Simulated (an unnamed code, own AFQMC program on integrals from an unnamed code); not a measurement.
**BGeH₃ (singlet): AFQMC on the coupled-cluster ladder at distance Ge1–B2 = 1.887 Å, cc-pVDZ**

Aim: compute BGeH₃ (singlet) with auxiliary-field quantum Monte Carlo on the same integrals as coupled cluster, and set the energies side by side.

Computed with the unnamed code, Gaussian basis, and an in-house AFQMC program on its integrals; all values are calculated. Level: cc-pVDZ, frozen cores.

Plan: PBE (unrestricted); r2SCAN (unrestricted); PBE0 (unrestricted); B3LYP (unrestricted); wB97M-V (unrestricted); B2PLYP (unrestricted); CCSD(T) on RHF; CCSDT(Q) on RHF; Phaseless AFQMC, CISD trial on RHF; Phaseless AFQMC, single-determinant trial on RHF; Free-projection AFQMC, CISD trial on RHF; Phaseless AFQMC, single-determinant trial on RHF; UHF; CCSD(T) on UHF; CCSDT(Q) on UHF; Phaseless AFQMC, CISD trial on UHF; Phaseless AFQMC, single-determinant trial on UHF.

4 further runs of the same task are left out: 4 that didn't finish.

## 1. The system

The geometry derives from a PBE0/def2-TZVP stationary point (not a proven minimum). One bond is set to the value named and the two fragments are kept rigid. No spin-orbit coupling is included. The filled d shell of Ge may be among the frozen orbitals whatever the setting's name suggests; the logs give the count.

5 atoms, charge 0, spin multiplicity 1.

Atoms are counted from 1 here; the program's logs count them from 0.

Bond lengths: Ge1–B2 1.888 Å, Ge1–H3 1.530 Å, Ge1–H4 1.530 Å, B2–H5 1.183 Å. Angles: B2–Ge1–H3 116.3°, B2–Ge1–H4 116.3°, H3–Ge1–H4 113.1°, Ge1–B2–H5 159.5°.

## 2. PBE (unrestricted)

File in.yaml:

```yaml
crystal:
  periodic: [false, false, false]
  atoms:
    - {symbol: Ge, position_ang: [-0.028829, 0.000000, 0.253578]}
    - {symbol: B, position_ang: [0.133521, -0.000001, -1.626959]}
    - {symbol: H, position_ang: [0.414348, 1.276988, 0.971352]}
    - {symbol: H, position_ang: [0.414348, -1.276987, 0.971353]}
    - {symbol: H, position_ang: [-0.183192, -0.000001, -2.767032]}
basis:
  gaussian: {orbitals: cc-pVDZ}
magnetization: {spin_polarized: true, initial_magnetization: 0}
hamiltonian: {xc: {name: PBE}}
output: {orbitals: {seedname: orbitals}}
```

The run is started by

```console
dft run in.yaml --threads 1 --pin off --events-out ev --progress --plain --max-ram 1382MiB
```

Log:

```text
Functional definition: PBE
  name "PBE"
  cite "Perdew, Burke & Ernzerhof, Phys. Rev. Lett. 77, 3865 (1996) doi:10.1103/PhysRevLett.77.3865"
  parent pbe
  parameter kappa = 0.804
  parameter beta = 0.06672455060314922
  exchange = pbe_x(kappa = kappa, mu = beta*pi^2/3)
  correlation = pbe_c(beta = beta)
703 factors; their error is unknown
mean field evaluation 1: about -57227.8662 eV, gradient 1.4e1 eV
mean field evaluation 2: about -57223.5606 eV, gradient 2.3e1 eV
mean field evaluation 4: about -57229.3955 eV, gradient 8.9e-1 eV
mean field evaluation 8: about -57229.4026 eV, gradient 2.6e-2 eV
mean field evaluation 16: about -57229.3862 eV, gradient 4.6e-5 eV
mean field evaluation 32: about -57228.2762 eV, gradient 2.8e-2 eV
mean field evaluation 64: about -57228.5924 eV, gradient 8.5e0 eV
mean field -57229.38620251 eV, -2103.1411514709 hartree, gradient 1.6e-5 eV, S^2 0.000000; 8 other end points of the search recorded, 0 dependent functions left out
reference -57229.38623279 eV, -2103.1411525838 hartree; 20, 20 occupied and 36, 36 virtual orbitals, 703 factors
Total energy: -57229.38623279 eV, -2103.1411525838 hartree
```

Wall time 1.7 s (1 thread of AMD EPYC 9R45 (Zen 5), shared host).

From the report: ⟨S²⟩ of the determinant 0.000 (pure singlet: 0.00).

## 3. r2SCAN (unrestricted)

Edit in.yaml of step 2 so:

```diff
@@ -11,3 +11,2 @@
 magnetization: {spin_polarized: true, initial_magnetization: 0}
-hamiltonian: {xc: {name: PBE}}
-output: {orbitals: {seedname: orbitals}}
+hamiltonian: {xc: {name: r2SCAN}}
```

Same command.

Log, shortened:

```text
Functional definition: r2SCAN
  name "r2SCAN"
  cite "Furness, Kaplan, Ning, Perdew & Sun, J. Phys. Chem. Lett. 11, 8208 (2020) doi:10.1021/acs.jpclett.0c02405"
  cite "Furness, Kaplan, Ning, Perdew & Sun, J. Phys. Chem. Lett. 11, 9248 (2020) doi:10.1021/acs.jpclett.0c03077"
  parent r2scan
[...]
703 factors; their error is unknown
[...]
mean field -57238.45223679 eV, -2103.4743220856 hartree, gradient 2.0e-6 eV, S^2 0.000000; 5 other end points of the search recorded, 0 dependent functions left out
reference -57238.45224684 eV, -2103.4743224548 hartree; 20, 20 occupied and 36, 36 virtual orbitals, 703 factors
Total energy: -57238.45224684 eV, -2103.4743224548 hartree
```

It took 3.3 s on 1 thread of AMD EPYC 9R45 (Zen 5), shared host.

From the report: ⟨S²⟩ of the determinant 0.000 (pure singlet: 0.00).

## 4. PBE0 (unrestricted)

Edit in.yaml of step 3 so:

```diff
@@ -11,2 +11,3 @@
 magnetization: {spin_polarized: true, initial_magnetization: 0}
-hamiltonian: {xc: {name: r2SCAN}}
+hamiltonian: {xc: {name: PBE0}}
+output: {orbitals: {seedname: orbitals}}
```

Same command.

Log:

```text
Functional definition: PBE0
  name "PBE0"
  cite "Adamo & Barone, J. Chem. Phys. 110, 6158 (1999) doi:10.1063/1.478522"
  cite "Perdew, Burke & Ernzerhof, Phys. Rev. Lett. 77, 3865 (1996) doi:10.1103/PhysRevLett.77.3865"
  parent pbe
  parameter a = 0.25
  parameter kappa = 0.804
  parameter beta = 0.06672455060314922
  exchange = (1 - a)*pbe_x(kappa = kappa, mu = beta*pi^2/3) + a*exact_x
  correlation = pbe_c(beta = beta)
590 factors; integrals over basis functions are off by at most 8.0e-4 eV
mean field evaluation 1: about -57230.6076 eV, gradient 7.4e0 eV
mean field evaluation 2: about -57230.3586 eV, gradient 8.6e0 eV
mean field evaluation 4: about -57231.0360 eV, gradient 4.3e-1 eV
mean field evaluation 8: about -57231.0728 eV, gradient 1.0e-2 eV
mean field evaluation 16: about -57231.0728 eV, gradient 1.1e-5 eV
mean field -57231.07284455 eV, -2103.2031344227 hartree, gradient 1.1e-5 eV, S^2 0.000000; 2 other end points of the search recorded, 0 dependent functions left out
reference -57231.07286739 eV, -2103.2031352619 hartree; 20, 20 occupied and 36, 36 virtual orbitals, 590 factors
Total energy: -57231.07286739 eV, -2103.2031352619 hartree
```

Wall time 0.99 s (1 thread of AMD EPYC 9R45 (Zen 5), shared host).

From the report: ⟨S²⟩ of the determinant 0.000 (pure singlet: 0.00).

## 5. B3LYP (unrestricted)

Edit in.yaml of step 4 so:

```diff
@@ -11,3 +11,2 @@
 magnetization: {spin_polarized: true, initial_magnetization: 0}
-hamiltonian: {xc: {name: PBE0}}
-output: {orbitals: {seedname: orbitals}}
+hamiltonian: {xc: {name: B3LYP}}
```

The command is unchanged.

Log, shortened:

```text
Functional definition: B3LYP
  name "B3LYP"
  cite "Stephens, Devlin, Chabalowski & Frisch, J. Phys. Chem. 98, 11623 (1994) doi:10.1021/j100096a001"
  cite "Becke, Phys. Rev. A 38, 3098 (1988) doi:10.1103/PhysRevA.38.3098"
  cite "Lee, Yang & Parr, Phys. Rev. B 37, 785 (1988) doi:10.1103/PhysRevB.37.785"
  cite "Vosko, Wilk & Nusair, Can. J. Phys. 58, 1200 (1980) doi:10.1139/p80-159"
[...]
590 factors; integrals over basis functions are off by at most 8.0e-4 eV
[...]
mean field -57240.79743941 eV, -2103.5605066924 hartree, gradient 1.6e-5 eV, S^2 0.000000; 2 other end points of the search recorded, 0 dependent functions left out
reference -57240.79765133 eV, -2103.5605144803 hartree; 20, 20 occupied and 36, 36 virtual orbitals, 590 factors
Total energy: -57240.79765133 eV, -2103.5605144803 hartree
```

Wall time 0.96 s (1 thread of AMD EPYC 9R45 (Zen 5), shared host).

From the report: ⟨S²⟩ of the determinant 0.000 (pure singlet: 0.00).

## 6. wB97M-V (unrestricted)

Edit in.yaml of step 5 so:

```diff
@@ -11,2 +11,3 @@
 magnetization: {spin_polarized: true, initial_magnetization: 0}
-hamiltonian: {xc: {name: B3LYP}}
+hamiltonian: {xc: {name: wB97M-V}}
+output: {orbitals: {seedname: orbitals}}
```

Same command.

Log, shortened:

```text
Functional definition: wB97M-V
  name "wB97M-V"
  cite "Mardirossian & Head-Gordon, J. Chem. Phys. 144, 214110 (2016) doi:10.1063/1.4952647"
  cite "Becke, J. Chem. Phys. 107, 8554 (1997) doi:10.1063/1.475007"
  cite "Vydrov & Van Voorhis, J. Chem. Phys. 133, 244103 (2010) doi:10.1063/1.3521275"
  # Of w^i u^j: cxij and so on, Table III.
[...]
  gx(w, u) = 1 - cx + cx01*u + cx10*w
  gss(w, u) = css00 + css04*u^4 + css10*w + css20*w^2 + css43*w^4*u^3
  gos(w, u) = cos00 + cos10*w + (cos20 + cos21*u)*w^2 + (cos60 + cos61*u)*w^6
[...]
      + integral(e_c_pw_mod_opposite_spin*gos(b97_w_opposite, b97_u_opposite)) + vv10(b, c)
590 factors; integrals over basis functions are off by at most 8.0e-4 eV
188 factors; integrals over basis functions are off by at most 8.2e-6 eV
[...]
mean field -57235.42951989 eV, -2103.3632392885 hartree, gradient 4.1e-5 eV, S^2 0.000000; 2 other end points of the search recorded, 0 dependent functions left out
reference -57235.42955599 eV, -2103.3632406150 hartree; 20, 20 occupied and 36, 36 virtual orbitals, 590 factors
Total energy: -57235.42955599 eV, -2103.3632406150 hartree
```

It took 3.2 s on 1 thread of AMD EPYC 9R45 (Zen 5), shared host.

From the report: ⟨S²⟩ of the determinant 0.000 (pure singlet: 0.00).

## 7. B2PLYP (unrestricted)

Edit in.yaml of step 6 so:

```diff
@@ -11,3 +11,3 @@
 magnetization: {spin_polarized: true, initial_magnetization: 0}
-hamiltonian: {xc: {name: wB97M-V}}
-output: {orbitals: {seedname: orbitals}}
+hamiltonian: {xc: {name: B2PLYP}}
+correlation: {electrons: outside_noble_gas}
```

The command is unchanged.

Log, shortened:

```text
Functional definition: B2PLYP
  name "B2PLYP"
  cite "Grimme, J. Chem. Phys. 124, 034108 (2006) doi:10.1063/1.2148954"
  cite "Becke, Phys. Rev. A 38, 3098 (1988) doi:10.1103/PhysRevA.38.3098"
  cite "Lee, Yang & Parr, Phys. Rev. B 37, 785 (1988) doi:10.1103/PhysRevB.37.785"
[...]
590 factors; integrals over basis functions are off by at most 8.0e-4 eV
[...]
mean field -57225.28253806 eV, -2102.9903445841 hartree, gradient 3.2e-6 eV, S^2 0.021063; 5 other end points of the search recorded, 0 dependent functions left out
15 core orbitals not correlated: weight in the atoms' cores, before any rotation towards them, 0.999 or more for the frozen orbitals, at most 0.001 for the correlated occupied ones
reference -57225.28267351 eV, -2102.9903495616 hartree; 5, 5 occupied and 36, 36 virtual orbitals, 590 factors
second order -5.96139869 eV of doubles, -0.00000000 eV of singles
Total energy: -57226.89225115 eV, -2103.0495004491 hartree
```

Wall time 2.8 s (1 thread of AMD EPYC 9R45 (Zen 5), shared host).

From the report: ⟨S²⟩ of the determinant 0.021 (pure singlet: 0.00).

## 8. CCSD(T) on RHF

Edit in.yaml of step 7 so:

```diff
@@ -10,4 +10,3 @@
   gaussian: {orbitals: cc-pVDZ}
-magnetization: {spin_polarized: true, initial_magnetization: 0}
-hamiltonian: {xc: {name: B2PLYP}}
-correlation: {electrons: outside_noble_gas}
+magnetization: {spin_polarized: false}
+correlation: {method: ccsd_t, electrons: outside_noble_gas, hamiltonian_folder: ham}
```

The command is unchanged.

Log, shortened:

```text
Functional definition: HF
  name "HF"
  cite "Fock, Z. Phys. 61, 126 (1930) doi:10.1007/BF01340294"
  parent pbe
[...]
590 factors; integrals over basis functions are off by at most 8.0e-4 eV
[...]
mean field -57188.74651940 eV, -2101.6476706634 hartree, gradient 3.6e-6 eV, S^2 0.000000; 0 other end points of the search recorded, 0 dependent functions left out; unrestricted orbitals would lower it
15 core orbitals not correlated: weight in the atoms' cores, before any rotation towards them, 0.999 or more for the frozen orbitals, at most 0.000 for the correlated occupied ones
reference -57188.74651940 eV, -2101.6476706634 hartree; 5, 5 occupied and 36, 36 virtual orbitals, 590 factors
second order -4.63308579 eV of doubles, -0.00000000 eV of singles
cycle   1  -5.33377887 eV  change   -7.0e-1 eV  update   8.2e-2
[...]
cycle  10  -5.67932966 eV  change    3.4e-6 eV  update   7.9e-6
perturbative correction -0.21556260 eV, -0.0079217793 hartree
Total energy: -57194.64141166 eV, -2101.8643039582 hartree
```

It took 0.45 s on 1 thread of AMD EPYC 9R45 (Zen 5), shared host.

From the report: correlation -5.8949 eV; T1 0.019; largest double amplitude 0.18.

This run also writes the integrals to the folder ham.

## 9. CCSDT(Q) on RHF

Edit in.yaml of step 8 so:

```diff
@@ -11,2 +11,2 @@
 magnetization: {spin_polarized: false}
-correlation: {method: ccsd_t, electrons: outside_noble_gas, hamiltonian_folder: ham}
+correlation: {method: ccsdt_q, electrons: outside_noble_gas}
```

Launched as before.

Log, shortened:

```text
Functional definition: HF
  name "HF"
  cite "Fock, Z. Phys. 61, 126 (1930) doi:10.1007/BF01340294"
  parent pbe
[...]
1080 factors; integrals over basis functions are off by at most 1.3e-7 eV
[...]
mean field -57188.74662017 eV, -2101.6476743667 hartree, gradient 3.7e-6 eV, S^2 0.000000; 0 other end points of the search recorded, 0 dependent functions left out; unrestricted orbitals would lower it
15 core orbitals not correlated: weight in the atoms' cores, before any rotation towards them, 0.999 or more for the frozen orbitals, at most 0.000 for the correlated occupied ones
reference -57188.74662017 eV, -2101.6476743667 hartree; 5, 5 occupied and 36, 36 virtual orbitals, 1080 factors
second order -4.63312157 eV of doubles, -0.00000000 eV of singles
cycle   1  -5.33378140 eV  change   -7.0e-1 eV  update   9.2e-2
[...]
cycle  15  -5.93163958 eV  change   -1.0e-6 eV  update   7.8e-7
perturbative correction -0.01360508 eV, -0.0004999776 hartree
Total energy: -57194.69186484 eV, -2101.8661580784 hartree
```

Run time: 2.6 s. Hardware: 1 thread of AMD EPYC 9R45 (Zen 5), shared host.

From the report: correlation -5.9452 eV; T1 0.020; largest double amplitude 0.21.

## 10. Phaseless AFQMC, CISD trial on RHF

It reads the integrals that the CCSD(T) run on this determinant wrote.

The run is started by

```console
afqmc ham --method phaseless --trial cisd --walkers 60 --populations 1 --least-time 40 --time-step 0.005 --steps-per-block 50 --equilibration-blocks 28 --max-blocks 300 --target-error 0.00038 --factor-cut 1e-05 --seed 15 --release-times 0.24,0.51,0.99,1.62,2.4 --release-step 0.03 --release-every 4 --taylor-order 6
```

Log:

```text
orbitals 41  electrons 5 5  factors 336 of 590
reference energy -2101.64767066 Eh
CCSD correlation -0.20871135 Eh in 12 cycles, weight of the determinant in the CISD state 0.8554
energy of the start -2101.856382 Eh
 block  time / (1/Eh)  mean weight  energy / Eh
     1     0.250  1.0018  -2101.853294
     2     0.500  0.9997  -2101.853374
     3     0.750  1.0039  -2101.856310
     4     1.000  0.9997  -2101.857388
     5     1.250  1.0006  -2101.857155
     6     1.500  1.0011  -2101.859121
     7     1.750  0.9981  -2101.859544
     8     2.000  0.9984  -2101.860815
     9     2.250  1.0026  -2101.865369
    10     2.500  0.9999  -2101.864908
    17     4.250  1.0002  -2101.867690
    25     6.250  0.9985  -2101.863063
    33     8.250  0.9994  -2101.860979
    41    10.250  0.9998  -2101.864181
    49    12.250  1.0012  -2101.874402
    57    14.250  0.9992  -2101.862834
    65    16.250  0.9994  -2101.863923
    73    18.250  1.0013  -2101.865323
    81    20.250  0.9993  -2101.866643
    89    22.250  0.9980  -2101.865956
    97    24.250  0.9999  -2101.865432
   105    26.250  0.9988  -2101.863828
   113    28.250  0.9997  -2101.863115
   121    30.250  0.9985  -2101.867313
   129    32.250  0.9999  -2101.861144
   137    34.250  0.9985  -2101.863863
   145    36.250  0.9991  -2101.865901
   153    38.250  1.0003  -2101.864541
   161    40.250  0.9994  -2101.865234
   169    42.250  0.9986  -2101.865295
   177    44.250  0.9983  -2101.867403
   185    46.250  1.0002  -2101.872049
   193    48.250  0.9996  -2101.866272
   201    50.250  0.9986  -2101.866250
   209    52.250  0.9996  -2101.865218
   217    54.250  1.0017  -2101.864653
   225    56.250  0.9999  -2101.859762
   233    58.250  1.0013  -2101.866900
   241    60.250  1.0000  -2101.864622
   249    62.250  0.9980  -2101.862663
   257    64.250  0.9982  -2101.868294
   265    66.250  0.9989  -2101.870572
   273    68.250  0.9997  -2101.858441
   281    70.250  1.0013  -2101.868655
   289    72.250  1.0013  -2101.866471
   297    74.250  0.9995  -2101.860186
   305    76.250  1.0036  -2101.858079
   313    78.250  0.9993  -2101.862485
   321    80.250  1.0008  -2101.869936
blocks merged  error / Eh  count
     1  0.000246  300
     2  0.000311  150
     4  0.000387  75
     8  0.000477  37
    16  0.000561  18
    32  0.000474  9
released: time / (1/Eh)  energy / Eh  error  mean overlap
  0.24  -2101.865692  0.000616  1.0005
  0.51  -2101.865533  0.000444  1.0033
  0.99  -2101.865563  0.000631  1.0050
  1.62  -2101.864936  0.000480  1.0135
  2.40  -2101.865732  0.000488  1.0180
energy -2101.865055 +/- 0.000561 Eh
```

Energy -57194.6619 ± 0.0153 eV. Caveats: constraint bias not in the error.

## 11. Phaseless AFQMC, single-determinant trial on RHF

It reads the integrals that the CCSD(T) run on this determinant wrote.

The run is started by

```console
afqmc ham --method phaseless --trial hf --walkers 120 --populations 1 --least-time 40 --time-step 0.005 --steps-per-block 20 --equilibration-blocks 112 --max-blocks 600 --target-error 0.00114 --factor-cut 1e-05 --seed 4444 --taylor-order 6
```

Log:

```text
orbitals 41  electrons 5 5  factors 336 of 590
reference energy -2101.64767066 Eh
CCSD correlation -0.20871135 Eh in 12 cycles, weight of the determinant in the CISD state 0.8554
energy of the start -2101.647671 Eh
 block  time / (1/Eh)  mean weight  energy / Eh
     1     0.100  1.0005  -2101.680702
     2     0.200  1.0012  -2101.710240
     3     0.300  1.0005  -2101.728882
     4     0.400  1.0011  -2101.749328
     5     0.500  1.0016  -2101.761285
     6     0.600  1.0009  -2101.779052
     7     0.700  0.9995  -2101.796474
     8     0.800  0.9991  -2101.801827
     9     0.900  1.0011  -2101.811977
    10     1.000  1.0011  -2101.815353
    18     1.800  0.9997  -2101.842471
    35     3.500  0.9993  -2101.859855
    52     5.200  1.0009  -2101.873843
    69     6.900  1.0001  -2101.855729
    86     8.600  0.9995  -2101.847428
   103    10.300  1.0002  -2101.906111
   120    12.000  1.0025  -2101.860054
   137    13.700  1.0016  -2101.885618
   154    15.400  0.9986  -2101.902134
   171    17.100  0.9992  -2101.875547
   188    18.800  1.0001  -2101.891119
   205    20.500  1.0009  -2101.862222
   222    22.200  1.0011  -2101.845007
   239    23.900  1.0010  -2101.863362
   256    25.600  1.0002  -2101.884317
   273    27.300  1.0001  -2101.882132
   290    29.000  1.0016  -2101.915101
   307    30.700  1.0015  -2101.858465
   324    32.400  0.9986  -2101.877998
   341    34.100  1.0013  -2101.870274
   358    35.800  0.9989  -2101.875998
   375    37.500  1.0024  -2101.863485
   392    39.200  1.0009  -2101.861974
   409    40.900  0.9997  -2101.853004
   426    42.600  1.0003  -2101.919259
   443    44.300  1.0000  -2101.862061
   460    46.000  1.0006  -2101.877384
   477    47.700  0.9983  -2101.873558
   494    49.400  0.9993  -2101.870590
   511    51.100  1.0000  -2101.835355
   528    52.800  1.0007  -2101.858687
   545    54.500  0.9997  -2101.862153
   562    56.200  1.0023  -2101.877323
   579    57.900  0.9996  -2101.850226
   596    59.600  1.0012  -2101.873872
   613    61.300  1.0005  -2101.871295
   630    63.000  1.0010  -2101.882484
   647    64.700  1.0006  -2101.864207
   664    66.400  1.0003  -2101.837829
   681    68.100  1.0002  -2101.893748
   698    69.800  0.9981  -2101.852107
blocks merged  error / Eh  count
     1  0.000714  600
     2  0.000962  300
     4  0.001261  150
     8  0.001615  75
    16  0.001868  37
    32  0.002346  18
    64  0.002702  9
energy -2101.867900 +/- 0.002346 Eh
```

Energy -57194.7393 ± 0.0638 eV. The run doesn't count as converged. Caveats: constraint bias not in the error; error not settled; error above the target.

## 12. Free-projection AFQMC, CISD trial on RHF

It reads the integrals that the CCSD(T) run on this determinant wrote.

The run is started by

```console
afqmc ham --method free --trial cisd --walkers 60 --time-step 0.03 --max-blocks 80 --target-error 0.00038 --factor-cut 1e-05 --seed 1247 --times 0,0.21,0.42,0.81,1.2,1.8,2.4,3 --taylor-order 8
```

Log:

```text
orbitals 41  electrons 5 5  factors 336 of 590
reference energy -2101.64767066 Eh
CCSD correlation -0.20871135 Eh in 12 cycles, weight of the determinant in the CISD state 0.8554
repeat  energy at the last time / Eh  error
    10  -2101.865060  0.001551
    20  -2101.866277  0.001086
    30  -2101.865766  0.000797
    40  -2101.866109  0.000697
    50  -2101.866195  0.000608
    60  -2101.865914  0.000545
    70  -2101.865567  0.000522
    80  -2101.865563  0.000472
time / (1/Eh)  energy / Eh  error  mean overlap
  0.00  -2101.856812  0.000281  1.1735
  0.21  -2101.860046  0.000284  1.1731
  0.42  -2101.861999  0.000285  1.1675
  0.81  -2101.864061  0.000350  1.1682
  1.20  -2101.864501  0.000305  1.1943
  1.80  -2101.864886  0.000359  1.2134
  2.40  -2101.865640  0.000391  1.2181
  3.00  -2101.865563  0.000472  1.2293
energy -2101.865563 +/- 0.000472 Eh
```

Energy -57194.6757 ± 0.0128 eV. Caveats: remainder of the start not in the error.

(Continued in part 2 of 2.)
